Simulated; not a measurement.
# Ge4As: from a guess to a relaxed structure, part 2 of 3

Where does this trial cell of Ge4As go when cell and atoms are let free?

DFT PBE, scalar-relativistic, plane waves, PAW. Earlier steps stand in the parts before.

## Step 3: Coarse relaxation

Contents of input.yaml:

```yaml
crystal:
  lattice:
    - [-3.11586013, 3.11586013, 3.11586013]
    - [3.11586013, -3.11586013, 3.11586013]
    - [3.11586013, 3.11586013, -3.11586013]
  atoms:
    - { symbol: Ge, position: [0.0, 0.65750057, 0.0] }
    - { symbol: Ge, position: [0.34249943, 0.34249943, 0.34249943] }
    - { symbol: Ge, position: [0.0, 0.0, 0.65750057] }
    - { symbol: Ge, position: [0.65750057, 0.0, 0.0] }
    - { symbol: As, position: [0.0, 0.0, 0.0] }
basis:
  ecutwfc: 420
kpoints:
  mp_grid: { grid: [4, 4, 4] }
hamiltonian:
  xc: pbe
scf:
  occupations: { method: gaussian, width: 0.1 }
  lower_state_search: "off"
output:
  forces: true
  stress: true
  eigenvalues: true
relax:
  adjacent_minimum: "off"
  f_tol: 0.04
  max_steps: 70
  cell: { stress_tol: 0.4 }
```

On the command line:

```
dft run input.yaml --threads 1 --pin off --max-ram 2560MiB --backend cpu --events-out ev --progress --plain --runs-dir out
```

Output:

```text
Warning: RAYON_NUM_THREADS=1 ignored (pool sized by the plan → 1); use --threads N
Engine: dft, x86_64-unknown-linux-gnu
Pseudopotentials: kind: paw
Pseudopotential: Ge, paw, valence charge 14, recommended cutoff 420 eV (normal), Ge.paw
Pseudopotential: As, paw, valence charge 15, recommended cutoff 420 eV (normal), As.paw
Functional definition: PBE
  parameter kappa = 0.804
  parameter beta = 0.06672455060314922
  exchange = pbe_x(kappa = kappa, mu = beta*pi^2/3)
  correlation = pbe_c(beta = beta)
Crystal: 5 atoms, lattice volume = 121.002 Å³
Basis set: ecut = 420 eV, 2347 PW (Γ), exchange–correlation on 80×80×80 points (8 copies of the dense FFT grid, shifted against one another)
Bands: 43, of which v1, the nominal top of the filled ones, is band 36 counted from 1 (35 counted from 0)
Symmetry: 24 space group operations
Space group: I-43m (ITA 217), of the structure as read, at distance tolerance 4.9e-5 Å
k-points: 8 of 64 (time reversal used)
Non-local potential: Ge, projectors of the file, l = 0: 2, l = 1: 2, l = 2: 3, l = 3: 1
Non-local potential: As, projectors of the file, l = 0: 2, l = 1: 2, l = 2: 3, l = 3: 1
PAW form: soft (Blöchl's): semilocal exchange-correlation on the pseudo side does not see the compensation charge
PAW one-centre angular grid: Ge, 590 points (default); XC on 64 Gauss nodes
PAW one-centre angular grid: As, 590 points (default); XC on 64 Gauss nodes
Initial density: superposition of atomic densities (neutral atoms: chi_scale 0, normalization atom), corrected by the library's trained network
Initial wavefunctions: pseudopotential atomic-orbital guess
Functional: x = pbe(κ = 0.804, μ = 0.2195149727645171), c = pbe(β = 0.06672455060314922)
SCF iter   1: F=—  HF=-22017.986729 eV  |F-HF|=—  |Δ(HF+E_count)|=         —  Δρ=4.11e-3  dr2=3.29e-2  ethr=1.77e-3  ⟨swp⟩=6.6  Hψ=1322  notcnv=0  defer=1
preconditioner: auto → LDOS  [metal: Δε(μ)=0.079 eV  Ē_g=21.662 eV  σ=0.100 eV  W_gap=0.42  n_scr=42 (ndim 8)  ℏωp=26.4 eV  f_vac=0.048  D(μ)=4.46/eV (n_scr^D=42)  β→1.0]
SCF iter   2: F=—  HF=-22017.980877 eV  |F-HF|=—  |Δ(HF+E_count)|=   5.85e-3  Δρ=1.48e-3  dr2=2.84e-3  ethr=4.63e-5  ⟨swp⟩=2.1  Hψ=690  notcnv=0  defer=9
SCF iter   3: F=—  HF=-22017.981275 eV  |F-HF|=—  |Δ(HF+E_count)|=   3.98e-4  Δρ=8.64e-4  dr2=1.32e-3  ethr=4.00e-6  ⟨swp⟩=2.0  Hψ=580  notcnv=0  defer=9
SCF iter   4: F=—  HF=-22017.980647 eV  |F-HF|=—  |Δ(HF+E_count)|=   6.28e-4  Δρ=2.94e-4  dr2=9.29e-5  ethr=1.86e-6  ⟨swp⟩=2.0  Hψ=581  notcnv=0  defer=9
SCF iter   5: F=—  HF=-22017.980610 eV  |F-HF|=—  |Δ(HF+E_count)|=   3.72e-5  Δρ=7.36e-5  dr2=6.88e-6  ethr=1.31e-7  ⟨swp⟩=2.0  Hψ=580  notcnv=0  defer=9
SCF iter   6: F=—  HF=-22017.980611 eV  |F-HF|=—  |Δ(HF+E_count)|=   1.33e-6  Δρ=1.74e-5  dr2=4.16e-7  ethr=9.70e-9  ⟨swp⟩=2.0  Hψ=581  notcnv=0  defer=9
SCF iter   7: F=—  HF=-22017.980612 eV  |F-HF|=—  |Δ(HF+E_count)|=   4.08e-7  Δρ=5.03e-6  dr2=2.63e-8  ethr=1.41e-10  ⟨swp⟩=10.0  Hψ=1541  notcnv=0
SCF iter   8: F=-22017.980612 eV  HF=-22017.980612 eV  |F-HF|=8.73e-11  |Δ(HF+E_count)|=   4.11e-8  Δρ=2.54e-6  dr2=7.71e-9  ethr=3.70e-11  ⟨swp⟩=4.0  Hψ=1237  notcnv=0
SCF 1 converged in 8 iterations: F = -22017.980612 eV  dr2 = 7.71e-9
relax step   1: F+E_penalty+E_count = -22017.98061160 eV  Δ(F+E_penalty+E_count) = +0.000e0 eV  max|allowed force component| = 9.997e0 eV/Å  Δτ_max = 0.0000 Å  P = +52.656 GPa  Ω = 121.002 Å³  (8 SCF iters, dr2 threshold 1.00e-7 eV, accepted)
Crystal: 5 atoms, lattice volume = 127.154 Å³
Basis set: ecut = 420 eV, 2491 PW (Γ), exchange–correlation on 80×80×80 points (8 copies of the dense FFT grid, shifted against one another)
Initial density: handed on by an earlier stage of this run
Initial wavefunctions: those handed on with the density
iter 1 solved again at ethr=5.27e-4 eV; its pass at ethr=3.10e-3 eV (dr2=3.74e-1 eV) is discarded
SCF iter   1: F=—  HF=-22028.336212 eV  |F-HF|=—  |Δ(HF+E_count)|=         —  Δρ=1.52e-2  dr2=3.72e-1  ethr=5.27e-4  ⟨swp⟩=1.0  Hψ=1650  notcnv=0
preconditioner: auto → LDOS  [insulator: Δε(μ)=0.306 eV  Ē_g=21.048 eV  σ=0.100 eV  W_gap=0.72  n_scr=42 (ndim 8)  ℏωp=25.7 eV  f_vac=0.056  D(μ)=2.48/eV (n_scr^D=12)  ε∞_Penn≈2.5  β→1.0]
SCF iter   2: F=—  HF=-22028.331502 eV  |F-HF|=—  |Δ(HF+E_count)|=   4.71e-3  Δρ=7.17e-3  dr2=1.61e-1  ethr=5.24e-4  ⟨swp⟩=3.0  Hψ=759  notcnv=0
SCF iter   3: F=—  HF=-22028.254785 eV  |F-HF|=—  |Δ(HF+E_count)|=   7.67e-2  Δρ=1.41e-3  dr2=3.54e-3  ethr=2.27e-4  ⟨swp⟩=2.8  Hψ=753  notcnv=0  defer=12
SCF iter   4: F=—  HF=-22028.253562 eV  |F-HF|=—  |Δ(HF+E_count)|=   1.22e-3  Δρ=4.09e-4  dr2=2.19e-4  ethr=4.98e-6  ⟨swp⟩=2.0  Hψ=625  notcnv=0  defer=12
SCF iter   5: F=—  HF=-22028.253649 eV  |F-HF|=—  |Δ(HF+E_count)|=   8.70e-5  Δρ=1.47e-4  dr2=1.79e-5  ethr=3.08e-7  ⟨swp⟩=2.0  Hψ=617  notcnv=0  defer=12
SCF iter   6: F=—  HF=-22028.253657 eV  |F-HF|=—  |Δ(HF+E_count)|=   7.99e-6  Δρ=4.80e-5  dr2=2.71e-6  ethr=2.52e-8  ⟨swp⟩=2.0  Hψ=577  notcnv=0  defer=12
SCF iter   7: F=-22028.253658 eV  HF=-22028.253658 eV  |F-HF|=4.13e-8  |Δ(HF+E_count)|=   8.40e-7  Δρ=1.44e-5  dr2=2.16e-7  ethr=7.04e-10  ⟨swp⟩=10.4  Hψ=1563  notcnv=0
SCF 2 converged in 7 iterations: F = -22028.253658 eV  dr2 = 2.16e-7
relax step   2: F+E_penalty+E_count = -22028.25365828 eV  Δ(F+E_penalty+E_count) = -1.027e1 eV  max|allowed force component| = 3.933e0 eV/Å  Δτ_max = 0.1950 Å  P = +18.682 GPa  Ω = 127.154 Å³  energy of the carried Pulay correction = -1.686e-3 eV  (7 SCF iters, dr2 threshold 5.00e-7 eV, accepted)
Crystal: 5 atoms, lattice volume = 117.149 Å³
Basis set: ecut = 420 eV, 2315 PW (Γ), exchange–correlation on 80×80×80 points (8 copies of the dense FFT grid, shifted against one another)
iter 1 solved again at ethr=1.02e-4 eV; its pass at ethr=3.10e-3 eV (dr2=7.21e-2 eV) is discarded
SCF iter   1: F=—  HF=-22031.242634 eV  |F-HF|=—  |Δ(HF+E_count)|=         —  Δρ=1.07e-2  dr2=7.17e-2  ethr=1.02e-4  ⟨swp⟩=1.1  Hψ=1595  notcnv=0
preconditioner: auto → LDOS  [metal: Δε(μ)=0.105 eV  Ē_g=20.992 eV  σ=0.100 eV  W_gap=0.50  n_scr=42 (ndim 8)  ℏωp=26.8 eV  f_vac=0.022  D(μ)=2.19/eV (n_scr^D=12)  β→1.0]
SCF iter   2: F=—  HF=-22031.243252 eV  |F-HF|=—  |Δ(HF+E_count)|=   6.18e-4  Δρ=2.31e-3  dr2=5.30e-3  ethr=1.01e-4  ⟨swp⟩=2.0  Hψ=688  notcnv=0
SCF iter   3: F=—  HF=-22031.240278 eV  |F-HF|=—  |Δ(HF+E_count)|=   2.97e-3  Δρ=8.10e-4  dr2=8.63e-4  ethr=7.47e-6  ⟨swp⟩=2.0  Hψ=652  notcnv=0
SCF iter   4: F=—  HF=-22031.239227 eV  |F-HF|=—  |Δ(HF+E_count)|=   1.05e-3  Δρ=3.40e-4  dr2=1.25e-4  ethr=1.22e-6  ⟨swp⟩=2.0  Hψ=627  notcnv=0
SCF iter   5: F=—  HF=-22031.239187 eV  |F-HF|=—  |Δ(HF+E_count)|=   3.97e-5  Δρ=7.41e-5  dr2=6.35e-6  ethr=1.76e-7  ⟨swp⟩=2.0  Hψ=631  notcnv=0
SCF iter   6: F=—  HF=-22031.239188 eV  |F-HF|=—  |Δ(HF+E_count)|=   1.23e-6  Δρ=1.90e-5  dr2=3.41e-7  ethr=7.04e-10  ⟨swp⟩=3.9  Hψ=1492  notcnv=0
SCF iter   7: F=-22031.239188 eV  HF=-22031.239188 eV  |F-HF|=3.35e-8  |Δ(HF+E_count)|=   2.20e-7  Δρ=5.80e-6  dr2=2.04e-8  ethr=4.80e-10  ⟨swp⟩=5.0  Hψ=1230  notcnv=0
SCF 3 converged in 7 iterations: F = -22031.239188 eV  dr2 = 2.04e-8
relax step   3: F+E_penalty+E_count = -22031.23918814 eV  Δ(F+E_penalty+E_count) = -2.986e0 eV  max|allowed force component| = 1.951e0 eV/Å  Δτ_max = 0.1946 Å  P = +11.260 GPa  Ω = 117.149 Å³  energy of the carried Pulay correction = +1.100e-3 eV  (7 SCF iters, dr2 threshold 5.00e-7 eV, accepted)
Crystal: 5 atoms, lattice volume = 118.736 Å³
iter 1 solved again at ethr=2.07e-4 eV; its pass at ethr=3.10e-3 eV (dr2=1.47e-1 eV) is discarded
SCF iter   1: F=—  HF=-22032.770126 eV  |F-HF|=—  |Δ(HF+E_count)|=         —  Δρ=1.16e-2  dr2=1.45e-1  ethr=2.07e-4  ⟨swp⟩=1.0  Hψ=1692  notcnv=0
preconditioner: auto → LDOS  [metal: Δε(μ)=0.068 eV  Ē_g=20.775 eV  σ=0.100 eV  W_gap=0.34  n_scr=42 (ndim 8)  ℏωp=26.6 eV  f_vac=0.030  D(μ)=6.35/eV (n_scr^D=54)  β→1.0]
SCF iter   2: F=—  HF=-22032.758015 eV  |F-HF|=—  |Δ(HF+E_count)|=   1.21e-2  Δρ=2.96e-3  dr2=2.01e-2  ethr=2.04e-4  ⟨swp⟩=2.0  Hψ=488  notcnv=0
SCF iter   3: F=—  HF=-22032.756199 eV  |F-HF|=—  |Δ(HF+E_count)|=   1.82e-3  Δρ=1.73e-3  dr2=6.26e-3  ethr=2.84e-5  ⟨swp⟩=2.0  Hψ=642  notcnv=0
SCF iter   4: F=—  HF=-22032.753471 eV  |F-HF|=—  |Δ(HF+E_count)|=   2.73e-3  Δρ=5.16e-4  dr2=5.47e-4  ethr=8.82e-6  ⟨swp⟩=2.0  Hψ=622  notcnv=0
SCF iter   5: F=—  HF=-22032.753295 eV  |F-HF|=—  |Δ(HF+E_count)|=   1.76e-4  Δρ=2.23e-4  dr2=9.79e-5  ethr=7.70e-7  ⟨swp⟩=2.0  Hψ=625  notcnv=0
SCF iter   6: F=—  HF=-22032.753223 eV  |F-HF|=—  |Δ(HF+E_count)|=   7.16e-5  Δρ=5.59e-5  dr2=2.82e-6  ethr=1.38e-7  ⟨swp⟩=2.0  Hψ=631  notcnv=0
SCF iter   7: F=-22032.753225 eV  HF=-22032.753225 eV  |F-HF|=3.55e-8  |Δ(HF+E_count)|=   1.73e-6  Δρ=2.28e-5  dr2=3.65e-7  ethr=7.04e-10  ⟨swp⟩=6.5  Hψ=1501  notcnv=0
SCF 4 converged in 7 iterations: F = -22032.753225 eV  dr2 = 3.65e-7
relax step   4: F+E_penalty+E_count = -22032.75322481 eV  Δ(F+E_penalty+E_count) = -1.514e0 eV  max|allowed force component| = 4.537e-1 eV/Å  Δτ_max = 0.2000 Å  P = +2.704 GPa  Ω = 118.736 Å³  energy of the carried Pulay correction = +6.428e-4 eV  (7 SCF iters, dr2 threshold 5.00e-7 eV, accepted)
Crystal: 5 atoms, lattice volume = 120.491 Å³
iter 1 solved again at ethr=2.53e-4 eV; its pass at ethr=3.10e-3 eV (dr2=1.80e-1 eV) is discarded
SCF iter   1: F=—  HF=-22033.035485 eV  |F-HF|=—  |Δ(HF+E_count)|=         —  Δρ=1.22e-2  dr2=1.75e-1  ethr=2.53e-4  ⟨swp⟩=1.0  Hψ=1680  notcnv=0
preconditioner: auto → LDOS  [insulator: Δε(μ)=0.117 eV  Ē_g=20.674 eV  σ=0.100 eV  W_gap=0.56  n_scr=42 (ndim 8)  ℏωp=26.4 eV  f_vac=0.029  D(μ)=5.25/eV (n_scr^D=42)  ε∞_Penn≈2.6  β→1.0]
SCF iter   2: F=—  HF=-22033.016680 eV  |F-HF|=—  |Δ(HF+E_count)|=   1.88e-2  Δρ=2.80e-3  dr2=1.75e-2  ethr=2.46e-4  ⟨swp⟩=2.0  Hψ=442  notcnv=0
SCF iter   3: F=—  HF=-22033.014595 eV  |F-HF|=—  |Δ(HF+E_count)|=   2.09e-3  Δρ=1.35e-3  dr2=3.62e-3  ethr=2.46e-5  ⟨swp⟩=3.0  Hψ=642  notcnv=0
SCF iter   4: F=—  HF=-22033.013389 eV  |F-HF|=—  |Δ(HF+E_count)|=   1.21e-3  Δρ=4.86e-4  dr2=3.86e-4  ethr=5.10e-6  ⟨swp⟩=2.0  Hψ=626  notcnv=0
SCF iter   5: F=—  HF=-22033.013194 eV  |F-HF|=—  |Δ(HF+E_count)|=   1.95e-4  Δρ=1.78e-4  dr2=3.99e-5  ethr=5.43e-7  ⟨swp⟩=2.0  Hψ=627  notcnv=0
SCF iter   6: F=—  HF=-22033.013168 eV  |F-HF|=—  |Δ(HF+E_count)|=   2.60e-5  Δρ=3.79e-5  dr2=1.31e-6  ethr=5.62e-8  ⟨swp⟩=2.0  Hψ=586  notcnv=0
SCF iter   7: F=-22033.013170 eV  HF=-22033.013170 eV  |F-HF|=1.50e-7  |Δ(HF+E_count)|=   1.47e-6  Δρ=1.04e-5  dr2=1.23e-7  ethr=7.04e-10  ⟨swp⟩=6.2  Hψ=1506  notcnv=0
SCF 5 converged in 7 iterations: F = -22033.013170 eV  dr2 = 1.23e-7
relax step   5: F+E_penalty+E_count = -22033.01316955 eV  Δ(F+E_penalty+E_count) = -2.599e-1 eV  max|allowed force component| = 1.895e-2 eV/Å  Δτ_max = 0.2000 Å  P = -0.795 GPa  Ω = 120.491 Å³  energy of the carried Pulay correction = +1.440e-4 eV  (7 SCF iters, dr2 threshold 5.00e-7 eV, accepted)
Crystal: 5 atoms, lattice volume = 119.013 Å³
iter 1 solved again at ethr=1.02e-6 eV; its pass at ethr=3.10e-3 eV (dr2=7.23e-4 eV) is discarded
SCF iter   1: F=—  HF=-22033.020429 eV  |F-HF|=—  |Δ(HF+E_count)|=         —  Δρ=9.89e-4  dr2=7.34e-4  ethr=1.02e-6  ⟨swp⟩=2.1  Hψ=1513  notcnv=0
preconditioner: auto → LDOS  [metal: Δε(μ)=0.098 eV  Ē_g=20.713 eV  σ=0.100 eV  W_gap=0.49  n_scr=42 (ndim 8)  ℏωp=26.6 eV  f_vac=0.026  D(μ)=5.71/eV (n_scr^D=54)  β→1.0]
SCF iter   2: F=—  HF=-22033.020424 eV  |F-HF|=—  |Δ(HF+E_count)|=   4.51e-6  Δρ=1.28e-4  dr2=2.85e-5  ethr=1.02e-6  ⟨swp⟩=1.0  Hψ=344  notcnv=0
SCF iter   3: F=—  HF=-22033.020422 eV  |F-HF|=—  |Δ(HF+E_count)|=   2.10e-6  Δρ=5.31e-5  dr2=3.90e-6  ethr=4.01e-8  ⟨swp⟩=2.0  Hψ=627  notcnv=0
SCF iter   4: F=—  HF=-22033.020421 eV  |F-HF|=—  |Δ(HF+E_count)|=   6.27e-7  Δρ=2.31e-5  dr2=1.22e-6  ethr=5.50e-9  ⟨swp⟩=2.0  Hψ=626  notcnv=0
SCF iter   5: F=-22033.020421 eV  HF=-22033.020421 eV  |F-HF|=1.53e-7  |Δ(HF+E_count)|=   3.22e-7  Δρ=1.27e-5  dr2=2.42e-7  ethr=7.04e-10  ⟨swp⟩=5.1  Hψ=1237  notcnv=0
SCF 6 converged in 5 iterations: F = -22033.020421 eV  dr2 = 2.42e-7
relax step   6: F+E_penalty+E_count = -22033.02042099 eV  Δ(F+E_penalty+E_count) = -7.251e-3 eV  max|allowed force component| = 1.539e-2 eV/Å  Δτ_max = 0.0166 Å  P = -0.248 GPa  Ω = 119.013 Å³  energy of the carried Pulay correction = +5.638e-4 eV  (5 SCF iters, dr2 threshold 5.00e-7 eV, accepted)
Basis set: ecut = 420 eV, 2315 PW (Γ), exchange–correlation on 72×72×72 points (8 copies of the dense FFT grid, shifted against one another)
Initial wavefunctions: pseudopotential atomic-orbital guess (no wavefunctions were taken with the density)
iter 1 solved again at ethr=9.25e-8 eV; its pass at ethr=3.10e-3 eV (dr2=6.57e-5 eV) is discarded
SCF iter   1: F=—  HF=-22033.020143 eV  |F-HF|=—  |Δ(HF+E_count)|=         —  Δρ=1.60e-5  dr2=2.81e-7  ethr=9.25e-8  ⟨swp⟩=2.4  Hψ=1957  notcnv=0
preconditioner: auto → LDOS  [metal: Δε(μ)=0.097 eV  Ē_g=20.713 eV  σ=0.100 eV  W_gap=0.49  n_scr=42 (ndim 8)  ℏωp=26.6 eV  f_vac=0.026  D(μ)=5.73/eV (n_scr^D=54)  β→1.0]
SCF iter   2: F=—  HF=-22033.020133 eV  |F-HF|=—  |Δ(HF+E_count)|=   9.82e-6  Δρ=7.99e-6  dr2=8.66e-8  ethr=3.96e-10  ⟨swp⟩=2.0  Hψ=627  notcnv=0
SCF iter   3: F=—  HF=-22033.020133 eV  |F-HF|=—  |Δ(HF+E_count)|=   5.10e-8  Δρ=2.27e-6  dr2=8.97e-9  ethr=1.22e-10  ⟨swp⟩=2.0  Hψ=627  notcnv=0
SCF iter   4: F=-22033.020133 eV  HF=-22033.020133 eV  |F-HF|=1.91e-9  |Δ(HF+E_count)|=   3.47e-9  Δρ=1.23e-6  dr2=2.35e-9  ethr=4.51e-12  ⟨swp⟩=5.0  Hψ=1261  notcnv=0
SCF 7 converged in 4 iterations: F = -22033.020133 eV  dr2 = 2.35e-9
relax step   7: F+E_penalty+E_count = -22033.02013290 eV  Δ(F+E_penalty+E_count) = +2.881e-4 eV  max|allowed force component| = 1.539e-2 eV/Å  Δτ_max = 0.0000 Å  P = -0.270 GPa  Ω = 119.013 Å³  stress off target by 2.70e-1 GPa  SCF on the basis re-selected at this cell (its energy is not comparable with the rows above)  (4 SCF iters)
basis re-selected at this cell: Δ(F+E_penalty+E_count) = +2.881e-4 eV, ΔP = -0.022 GPa vs the last step (what re-selecting the basis moved, of the pressure what is left beyond the Pulay correction that the steps carried, after the strain that the cell walked since its last selection, with what the two solves' SCF thresholds leave and, on support functions, any second-order correction that the steps lacked; it is no measure of the basis error at this ecutwfc). The dense FFT grid was sized anew with the basis: this SCF ran on 36×36×36 points, the steps before it on 40×40×40, so part of this shift can come from that change (see relax.cell in the input reference). This SCF's stress stands 2.70e-1 GPa from its target on what of the cell is left free (relax.cell.stress_tol is 4.00e-1 GPa) and its largest allowed force component is 1.54e-2 eV/Å (relax.f_tol is 4.00e-2 eV/Å): within both
SCF converged after 4 iterations
Free energy (F): -22033.020133 eV
Harris-Foulkes:  -22033.020133 eV  (|F-HF|=1.91e-9)
Internal energy: -22032.991476 eV  (E = F + TS)
E sigma→0 (E₀):  -22033.005804 eV
Entropy (-TS):   -0.028657 eV (-5.731 meV/atom)
Fermi energy:    8.122510 eV
--- Per-component energies (eV) ---
  E_band       = -884.053686
  E_kinetic    = 539.483404
  E_local      = -11677.449608  (includes V_loc(G=0)·N_el)
  E_nonlocal   = 987.698320
  E_hartree    = 5294.058795
  E_xc         = -378.636775
  E_vxc        = -333.143283  (∫ρ·V_xc dr)
  E_paw        = -9897.813596  (= ΣΔE_a)
  E_vpaw       = -988.763487  (= ΣTr[D̂ρ^β])
  E_aug_tail   = 0.001089  (compensation charges beyond the density's cutoff)
  E_ewald      = -6900.333105
  E_smearing   = -0.028657  (= −TS)
  E_closure    = -0.000000  (closes the sum)
  Σ components = -22033.020133   (vs F -22033.020133, Δ=0.00e0)
--- Forces (eV/Å), atoms counted from 1 ---
  atom   1  Ge    -0.01538839     0.01538839    -0.01538839
  atom   2  Ge     0.01538839     0.01538839     0.01538839
  atom   3  Ge    -0.01538839    -0.01538839     0.01538839
  atom   4  Ge     0.01538839    -0.01538839    -0.01538839
  atom   5  As     0.00000000    -0.00000000     0.00000000
  max |Σ_I F_I| component: 9.82e-17 eV/Å
--- Stress (GPa, compression-positive) ---
       -0.269563      -0.000000       0.000000
       -0.000000      -0.269563       0.000000
       -0.000000       0.000000      -0.269563
  P = ⅓ Tr σ = -0.2696 GPa (-2.696 kbar)
--- Band table (eV; the first three rows and the last of 8) ---
  k-point 0: bands = ["-27.9880", "-27.9880", "-27.9880", "-27.9792", "-27.9792", "-16.6229", "-16.6157", "-16.6157", "-16.5832", "-16.5832", "-16.5832", "-16.5768", "-16.5768", "-16.5731", "-16.5731", "-16.5731", "-16.5542", "-16.5542", "-16.5542", "-16.5390", "-16.5390", "-16.5390", "-16.5138", "-16.5138", "-16.5138", "-5.2307", "1.0668", "1.5301", "1.5301", "1.5301", "2.8080", "2.8080", "2.8080", "6.1900", "6.1900", "6.1900", "11.0150", "11.0150", "11.1071", "11.1071", "11.1071", "14.3738", "15.1499"]
  k-point 1: bands = ["-27.9880", "-27.9879", "-27.9878", "-27.9792", "-27.9792", "-16.6149", "-16.6103", "-16.6024", "-16.5880", "-16.5796", "-16.5783", "-16.5777", "-16.5725", "-16.5720", "-16.5714", "-16.5709", "-16.5585", "-16.5538", "-16.5535", "-16.5442", "-16.5407", "-16.5406", "-16.5281", "-16.5205", "-16.5204", "-4.9559", "-0.5406", "0.6290", "1.2369", "1.2479", "2.8696", "4.5955", "5.1597", "6.3190", "6.4236", "7.3518", "9.4182", "9.4579", "11.2086", "12.1361", "12.3125", "12.6082", "13.2486"]
  k-point 2: bands = ["-27.9880", "-27.9878", "-27.9876", "-27.9792", "-27.9792", "-16.6002", "-16.5999", "-16.5966", "-16.5927", "-16.5777", "-16.5760", "-16.5731", "-16.5724", "-16.5657", "-16.5657", "-16.5579", "-16.5575", "-16.5573", "-16.5572", "-16.5530", "-16.5519", "-16.5425", "-16.5422", "-16.5299", "-16.5293", "-4.5752", "-1.6414", "0.1877", "1.0173", "1.1422", "2.9248", "6.4716", "6.8639", "7.0102", "7.8746", "8.0358", "8.6679", "8.8169", "9.5976", "9.8455", "10.3886", "12.6463", "13.2719"]
  k-point 7: bands = ["-27.9876", "-27.9876", "-27.9876", "-27.9791", "-27.9791", "-16.6117", "-16.6117", "-16.6117", "-16.5989", "-16.5989", "-16.5989", "-16.5669", "-16.5669", "-16.5669", "-16.5600", "-16.5539", "-16.5539", "-16.5539", "-16.5489", "-16.5489", "-16.5489", "-16.5372", "-16.5372", "-16.5119", "-16.5119", "-4.0186", "-1.1868", "-1.1868", "-1.1868", "3.9441", "4.0893", "4.0893", "7.3045", "7.3045", "7.3045", "8.4421", "8.4421", "8.4421", "9.5935", "12.9745", "12.9745", "12.9745", "13.9083"]
--- Relaxed structure (6 steps of the walk, 6 accepted, 1 SCFs on fresh bases) ---
  F+E_penalty+E_count = -22033.02013290 eV   max|allowed force component| = 1.539e-2 eV/Å   (the final SCF, on the basis selected at the relaxed cell)
  cell:  # Å, volume = 119.0126 Å³
    - [-3.098686275635559, 3.098686275635559, 3.098686275635559]
    - [3.098686275635559, -3.098686275635559, 3.098686275635559]
    - [3.098686275635559, 3.098686275635559, -3.098686275635559]
  atoms:
    - { symbol: Ge, position: [-5.551115123125783e-17, 0.5081224765556698, 0.0] }
    - { symbol: Ge, position: [0.49187752344433017, 0.49187752344433017, 0.49187752344433017] }
    - { symbol: Ge, position: [0.0, 0.0, 0.5081224765556699] }
    - { symbol: Ge, position: [0.5081224765556699, 0.0, 0.0] }
    - { symbol: As, position: [8.907837469465902e-19, -1.7258935097090199e-18, 9.464577311307531e-19] }
```

Run time: 29 s. Hardware: 1 thread of Intel Xeon Platinum 8259CL at 2.50GHz (Skylake/Cascade Lake), shared host; peak memory 0.44 GiB.

Relaxation path:

```
step  E - E(step 1) (eV/cell)  largest force component (eV/Å)  pressure (GPa)  volume (Å³)
   1                   0.0000                          9.9972           52.66       121.00
   2                 -10.2730                          3.9330           18.68       127.15
   3                 -13.2586                          1.9515           11.26       117.15
   4                 -14.7726                          0.4537            2.70       118.74
   5                 -15.0326                          0.0190           -0.80       120.49
   6                 -15.0398                          0.0154           -0.25       119.01
   7                 -15.0395                          0.0154           -0.27       119.01
```

Step 1 is the start. Step 7 repeats the geometry before it on a plane-wave basis chosen anew for that cell, so its energy need not be comparable with the rows above.

Lengths and angles in the start's conventional setting:

|  | before | after | change |
| --- | --- | --- | --- |
| a (Å) | 6.232 | 6.197 | -0.6 % |
| b (Å) | 6.232 | 6.197 | -0.6 % |
| c (Å) | 6.232 | 6.197 | -0.6 % |
| volume (Å³/atom) | 24.20 | 23.80 | -1.6 % |
| shortest distance (Å) | 1.848 | 2.640 | +42.8 % |
| space group (0.01 Å) | I-43m | I-43m | same |

The run keeps the 24 symmetry operations of the start, so it could not have lowered the symmetry.

(Part 2 of 3 ends here.)
